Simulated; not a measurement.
Program: an electronic-structure code.

Input:

```yaml
accuracy: low
crystal:
  lattice:
    - [-2.430883, 3.48212, 5.440488]
    - [-2.430883, -3.48212, 5.440488]
    - [16.462229, 0.0, -5.440488]
  atoms:
    - { symbol: Ti, position: [0.79231185, 0.76464, 0.7795788] }
    - { symbol: Cr, position: [0.32959435, 0.29573593, 0.25718075], spin: 1.5 }
    - { symbol: Ag, position: [0.53092315, 0.54825558, 0.50655035] }
    - { symbol: S, position: [0.78713935, 0.84608138, 0.63931703] }
    - { symbol: S, position: [0.25761851, 0.20559688, 0.3825271] }
    - { symbol: S, position: [0.34916665, 0.34946072, 0.13889519] }
    - { symbol: S, position: [0.67052474, 0.709659, 0.86316089] }
    - { symbol: Ti, position: [0.26695688, 0.26005472, 0.77227927] }
    - { symbol: Cr, position: [0.80531928, 0.75564842, 0.25450998], spin: 1.5 }
    - { symbol: Ag, position: [0.01276045, -0.06705472, 0.49461388] }
    - { symbol: S, position: [0.3025077, 0.35855183, 0.65410724] }
    - { symbol: S, position: [0.6928156, 0.71750221, 0.35826622] }
    - { symbol: S, position: [0.83292788, 0.79506555, 0.13917955] }
    - { symbol: S, position: [0.1470919, 0.1880304, 0.851339] }
    - { symbol: Ti, position: [0.27245622, 0.79161956, 0.23714964] }
    - { symbol: Cr, position: [0.7078512, 0.26320792, 0.76412775], spin: 1.5 }
    - { symbol: S, position: [0.33230921, 0.892272, 0.14723379] }
    - { symbol: S, position: [0.70699217, 0.2171088, 0.88769877] }
    - { symbol: S, position: [0.78384087, 0.31925327, 0.64485752] }
    - { symbol: S, position: [0.23224566, 0.69127862, 0.36914305] }
    - { symbol: Ti, position: [0.79904252, 0.26682651, 0.24516456] }
    - { symbol: Cr, position: [0.19002222, 0.77557682, 0.73868643], spin: 1.5 }
    - { symbol: Ag, position: [0.58451038, -0.0254803, 0.0130028] }
    - { symbol: S, position: [0.84873563, 0.30540106, 0.13664928] }
    - { symbol: S, position: [0.21831461, 0.68266581, 0.86033857] }
    - { symbol: S, position: [0.29737091, 0.86024125, 0.65878955] }
    - { symbol: S, position: [0.74259535, 0.20838505, 0.36465514] }
magnetization:
  spin_polarized: true
total_charge: -1
basis:
  ecutwfc: 420.0
kpoints:
  mp_grid: { grid: [2, 2, 1] }
hamiltonian:
  xc: pbe
  dispersion: d3bj
scf:
  occupations: { method: fermi_dirac, width: 0.05 }
  lower_state_search: "off"
  max_iter: 70
md:
  timestep: 2
  n_steps: 25
  ensemble: nvt_langevin
  temperature: 1560.0
  initial_velocities: maxwell_boltzmann
  seed: 821680
  temperature_schedule: [{ n_steps: 500, end_temperature: 100.0 }]
```

Command:

```bash
$ dft run input.yaml --threads 4 --pin off --max-ram 10240MiB --backend cpu --events-out ev --progress --plain --runs-dir out
```

Problem. What happens when this is run?

Solution. The input was rejected before any iteration.

```
Error: invalid value for `md.temperature_schedule`: takes 500 steps (the sum of its n_steps), more than the run's md.n_steps: 25 — raise that, or shorten the schedule
```

Cost: the PBE-D3(BJ) dynamics run behind this (27 atoms in its input) lasted 0.39 s of wall time on 4 threads of Intel Xeon Platinum 8259CL (Skylake/Cascade Lake), with a peak memory of 0.13 GiB. The host was shared, and the program was a development build.
